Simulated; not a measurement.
# BiTe: stress in a strained cell

BiTe is deformed so: xy engineering shear strain of +4 %. What stress and forces result, by LAPW, PAW and all-electron datasets made for the crystal?

Program: an electronic-structure code. Level of theory: DFT PBE, scalar-relativistic. These are calculated values, not measurements.

## (1) The starting structure

Symmetry: Fm-3m, No. 225, cubic system. Conventional cell: a = 6.470 Å, b = 6.470 Å, c = 6.470 Å, α = 90.00°, β = 90.00°, γ = 90.00°. Bi (site symmetry m-3m) has 6 Te at 3.23 Å as nearest neighbours. Te (site symmetry m-3m) has 6 Bi at 3.23 Å as nearest neighbours.

Coordinates:

```cif
data_structure
_symmetry_space_group_name_H-M 'Fm-3m'
_symmetry_Int_Tables_number 225
_cell_length_a 6.4700
_cell_length_b 6.4700
_cell_length_c 6.4700
_cell_angle_alpha 90.000
_cell_angle_beta 90.000
_cell_angle_gamma 90.000
_cell_volume 270.84
loop_
_atom_site_label
_atom_site_type_symbol
_atom_site_symmetry_multiplicity
_atom_site_Wyckoff_symbol
_atom_site_fract_x
_atom_site_fract_y
_atom_site_fract_z
_atom_site_occupancy
Bi1 Bi 4 a 0.00000 0.00000 0.00000 1
Te1 Te 4 b 0.50000 0.00000 0.00000 1
```

The file gives the conventional cell by its symmetry; the runs use the cell typed in the input.

Atoms are numbered in the order of the input: Bi1, Te2.

## (2) After the deformation

Space group Fm-3m before, Immm after.

## (3) Full-potential LAPW

Contents of input.yaml:

```yaml
crystal:
  lattice:
    - [0.0647, 3.235, 3.235]
    - [3.235, 0.0647, 3.235]
    - [3.2997, 3.2997, 0.0]
  atoms:
    - { symbol: Bi, position: [0.0, 0.0, 0.0] }
    - { symbol: Te, position: [0.5, 0.5, 0.5] }
kpoints:
  mp_grid: { grid: [10, 10, 10] }
scf:
  occupations: { method: fermi_dirac, width: 0.03 }
hamiltonian:
  xc: pbe
  pseudopotentials: { kind: all_electron, lapw: { basis_error: 0.00025 } }
output:
  forces: true
  stress: true
  eigenvalues: true
```

Standard output, shortened:

```text
LAPW: plane waves up to 7.375 Å⁻¹, error target 2.5e-4 eV per atom; small_component_spin mean_spin; Te in spheres of 1.589 Å, 24 of its electrons in bands, Dirac shells []; Bi in spheres of 1.646 Å, 37 of its electrons in bands, Dirac shells []
[...]
Pseudopotentials: kind: all_electron
Pseudopotential: Bi, LAPW, valence charge 37, Koelling and Harmon's equation, gaussian nucleus
Pseudopotential: Te, LAPW, valence charge 24, Koelling and Harmon's equation, gaussian nucleus
Functional definition: PBE
[...]
Crystal: 2 atoms, lattice volume = 67.683 Å³
Basis set: ecut = 207.25120217105888 eV, 463 PW (Γ), exchange–correlation at level 2
Bands: 37, of which v1, the nominal top of the filled ones, is band 31 counted from 1 (30 counted from 0)
Symmetry: 8 space group operations
Space group: Immm (ITA 71), of the structure as read, at distance tolerance 4.1e-5 Å
k-points: 171 of 1000
[...]
SCF iter   1: F=—  HF=-770590.512092 eV  |F-HF|=—  |Δ(HF+E_count)|=         —  Δρ=9.83e-3  dr2=1.29e-1  ethr=2.11e-4  ⟨swp⟩=2.9  Hψ=40016  notcnv=0
[...]
SCF iter   7: F=-770590.487595 eV  HF=-770590.487595 eV  |F-HF|=2.11e-8  |Δ(HF+E_count)|=   1.19e-7  Δρ=4.21e-6  dr2=1.01e-8  ethr=1.46e-10  ⟨swp⟩=3.0  Hψ=19493  notcnv=0
[...]
SCF converged after 7 iterations
Free energy (F): -770590.487595 eV
[...]
E sigma→0 (E₀):  -770590.485443 eV
Entropy (-TS):   -0.004304 eV (-2.152 meV/atom)
Fermi energy:    12.737484 eV
[...]
--- Forces (eV/Å), atoms counted from 1 ---
  atom   1  Bi     0.00000000     0.00000000     0.00000000
  atom   2  Te     0.00000000     0.00000000    -0.00000000
[...]
--- Stress (GPa, compression-positive) ---
        0.751591       0.075971      -0.000000
        0.075971       0.751591       0.000000
       -0.000000       0.000000       0.761489
  P = ⅓ Tr σ = 0.7549 GPa (7.549 kbar)
--- Band table (eV; the first three rows and the last of 171) ---
[...]
```

Run time: 76 s. Hardware: 1 thread, shared host.

Read from it: pressure 0.75 GPa; no gap.

## (4) PAW on the default files

input.yaml: that of step 3 with these lines changed.

```diff
@@ -14,3 +14,3 @@
   xc: pbe
-  pseudopotentials: { kind: all_electron, lapw: { basis_error: 0.00025 } }
+  pseudopotentials: { kind: paw }
 output:
@@ -19 +19,2 @@
   eigenvalues: true
+  efg: { contact_densities: true }
```

Standard output, shortened:

```text
Te, Bi: output.efg is read without spin–orbit coupling, which moves field gradients at and beside such atoms by some per cent and up to a factor of two; PAW files take it under magnetization.noncollinear and magnetization.spin_orbit
[...]
Pseudopotentials: kind: paw
Pseudopotential: Bi, paw, valence charge 15, recommended cutoff 420 eV (normal)
Pseudopotential: Te, paw, valence charge 16, recommended cutoff 420 eV (normal)
Functional definition: PBE
[...]
Crystal: 2 atoms, lattice volume = 67.683 Å³
Basis set: ecut = 420 eV, 1319 PW (Γ), exchange–correlation on 64×64×64 points (8 copies of the dense FFT grid, shifted against one another)
Bands: 20, of which v1, the nominal top of the filled ones, is band 16 counted from 1 (15 counted from 0)
Symmetry: 8 space group operations
Space group: Immm (ITA 71), of the structure as read, at distance tolerance 4.1e-5 Å
k-points: 171 of 1000
[...]
  atom   2  Te    -0.00000000     0.00000000     0.00000000
[...]
--- Stress (GPa, compression-positive) ---
        0.738707       0.075095      -0.000000
        0.075095       0.738707       0.000000
       -0.000000       0.000000       0.747996
  P = ⅓ Tr σ = 0.7418 GPa (7.418 kbar)
--- PAW observables at the nuclei: V_zz in 10²¹ V/m², potentials from the cell's mean, atoms counted from 1 ---
  atom   1  Bi V_zz =    +5.264823   η = 0.3060   by run symmetry: allowed
            electrostatic potential = -17829.668143 V   contact ρ = 17906493.515200 e/Å³
  atom   2  Te V_zz =    +2.674344   η = 0.7609   by run symmetry: allowed
            electrostatic potential = -8649.075055 V   contact ρ = 1468769.547140 e/Å³
--- Band table (eV; the first three rows and the last of 171) ---
  k-point 0: bands = ["-27.4486", "-27.4473", "-27.4446", "-27.4382", "-27.4378", "-13.3334", "-13.3326", "-13.3315", "-13.3253", "-13.3218", "-3.6919", "1.7026", "7.1076", "7.2804", "7.4649", "11.9231", "11.9832", "12.0632", "14.2898", "14.5293"]
[...]
```

Run time: 15 s. Hardware: 1 thread, shared host.

Read from it: pressure 0.74 GPa; no gap; Vzz Bi1 5.26 (η = 0.31), Te2 2.67 (η = 0.76) (10²¹ V/m²).

## (5) All-electron PAW on datasets made for the crystal

input.yaml: that of step 4 with these lines changed.

```diff
@@ -14,3 +14,3 @@
   xc: pbe
-  pseudopotentials: { kind: paw }
+  pseudopotentials: { kind: all_electron, datasets: crystal }
 output:
```

Standard output, shortened:

```text
[...]
Te, Bi: output.efg is read without spin–orbit coupling, which moves field gradients at and beside such atoms by some per cent and up to a factor of two; PAW files take it under magnetization.noncollinear and magnetization.spin_orbit
[...]
Pseudopotentials: kind: all_electron
Pseudopotential: Bi, paw, valence charge 15, recommended cutoff 240 eV (normal), Koelling and Harmon's equation, gaussian nucleus
Pseudopotential: Te, paw, valence charge 16, recommended cutoff 240 eV (normal), Koelling and Harmon's equation, gaussian nucleus
Functional definition: PBE
[...]
Crystal: 2 atoms, lattice volume = 67.683 Å³
Basis set: ecut = 240 eV, 561 PW (Γ), exchange–correlation on 48×48×48 points (8 copies of the dense FFT grid, shifted against one another)
Bands: 15, of which v1, the nominal top of the filled ones, is band 11 counted from 1 (10 counted from 0)
[...]
  atom   2  Te     0.00000000     0.00000000    -0.00000000
[...]
--- Stress (GPa, compression-positive) ---
        0.750949       0.076051      -0.000000
        0.076051       0.750949       0.000000
       -0.000000       0.000000       0.760941
  P = ⅓ Tr σ = 0.7543 GPa (7.543 kbar)
  It holds what live shells' own plane waves past their cutoff add
--- PAW observables at the nuclei: V_zz in 10²¹ V/m², potentials from the cell's mean, atoms counted from 1 ---
  atom   1  Bi V_zz =    +5.281894   η = 0.3034   by run symmetry: allowed
            electrostatic potential = -17829.596730 V   contact ρ = 17893995.592297 e/Å³
  atom   2  Te V_zz =    +2.656747   η = 0.7598   by run symmetry: allowed
            electrostatic potential = -8649.064489 V   contact ρ = 1468610.815620 e/Å³
--- Band table (eV; the first three rows and the last of 171) ---
  k-point 0: bands = ["-10.4347", "-10.4343", "-10.4329", "-10.4278", "-10.4242", "-0.7914", "4.6034", "10.0081", "10.1806", "10.3650", "14.8232", "14.8834", "14.9639", "17.1899"]
[...]
```

Wall time 20 s (1 thread, shared host).

Result: pressure 0.75 GPa; no gap; Vzz Bi1 5.28 (η = 0.30), Te2 2.66 (η = 0.76) (10²¹ V/m²).

## (6) Side by side

Stress (GPa, compression positive):

```csv
method,xx,yy,zz,yz,xz,xy
LAPW,0.75,0.75,0.76,0.00,0.00,0.08
PAW,0.74,0.74,0.75,0.00,0.00,0.08
crystal datasets,0.75,0.75,0.76,0.00,0.00,0.08
```

| method | pressure (GPa) | Vzz Bi1 (10²¹ V/m²) | Vzz Te2 (10²¹ V/m²) | SCF cycles, all passes | time |
| --- | --- | --- | --- | --- | --- |
| LAPW | 0.75 | – | – | 7 | 76 s |
| PAW | 0.74 | 5.26 | 2.67 | 6 | 15 s |
| crystal datasets | 0.75 | 5.28 | 2.66 | 8 | 20 s |

## (7) Results

| quantity | value |
| --- | --- |
| pressure | LAPW 0.75, PAW 0.74, crystal datasets 0.75 GPa |
| largest shear or deviatoric stress (LAPW) | 0.08 GPa |

The largest part of the stress beyond the pressure is 0.08 GPa in size, in the xy component; the atoms are carried along and not relaxed. No run of the undeformed cell stands beside it, so the pressure holds what the given cell had before the change. PAW: stress within 0.01 GPa of LAPW. Crystal datasets: stress within 0.01 GPa of LAPW. Spin-orbit coupling is left out, though the cell holds Bi; in elements this heavy it can shift bands and gaps by tenths of an eV.
